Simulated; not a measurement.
The system is BaTiO3.

```
CELL_PARAMETERS angstrom
-2.82767 -1.63255 -2.31773
2.82767 -4.89766 0.00000
-2.82767 -1.63255 4.63546
ATOMIC_POSITIONS crystal
Ba 0.01575 0.99511 0.97326
Ba 0.98425 0.50489 0.52674
Ti 0.50386 0.98954 0.50362
Ti 0.46814 0.51046 0.02438
O 0.53055 0.23162 0.73316
O 0.48625 0.75828 0.23994
O 0.47922 0.75734 0.73348
O 0.53758 0.25276 0.23962
O 0.99089 0.02893 0.47950
O 0.04611 0.47107 0.00370
```

Base run:

| Quantity | Value |
| --- | --- |
| Program | unnamed code |
| Functional | PBE |
| Potentials or basis | built-in PAW |
| Cutoff | 800 eV |
| Density cutoff | 3200 eV |
| k mesh | 7 × 5 × 5 |
| Occupations | fermi-dirac, width 0.05 eV |
| Spin | no spin polarisation |

Its results: band gap on the k mesh 2.28 eV, indirect (least direct gap 2.35 eV); pressure 8.5 GPa; largest force 3.226 eV/Å.

Question: The run is repeated on the same cell with these changes: functional from PBE to LDA; cutoff from 800 eV to 420 eV (not typed: the program's choice for these potentials); spin from no spin polarisation to spin-orbit coupling, no magnetisation; potential files from those of the base run to others of the same set. What comes out?

Answer: Band gap on the k mesh 2.19 eV, indirect (least direct gap 2.26 eV); pressure -2.6 GPa; largest force 3.045 eV/Å.

Several settings changed at once, so the effect can't be laid on one alone.

Caveats: forces of over 1 eV/Å show positions far from the minimum, so gaps and moduli don't describe the material at rest; odd divisions of the mesh miss points on the zone boundary, where band edges often lie, so the gap on the mesh can be too wide (some runs); spin-orbit coupling is left out, which moves the levels of the heavy elements (some runs); the PAW data sets come from PBE, with cores solved anew for the run's functional, which leaves a small shift of forces and pressure (some runs).

A k mesh can miss the band edges.

Wall time of the runs with 10 atoms in the input: PBE single point, 28 s; LDA band structure with spin-orbit coupling, 5.6 min. They ran on 4 threads of Arm Neoverse V2. Launch command: `dft run input.yaml --threads 4 --pin off --max-ram 11264MiB --backend cpu --events-out ev --progress --plain --runs-dir out`. Each time covers all that its run computed. The hosts were shared with other jobs. The program was a development build.
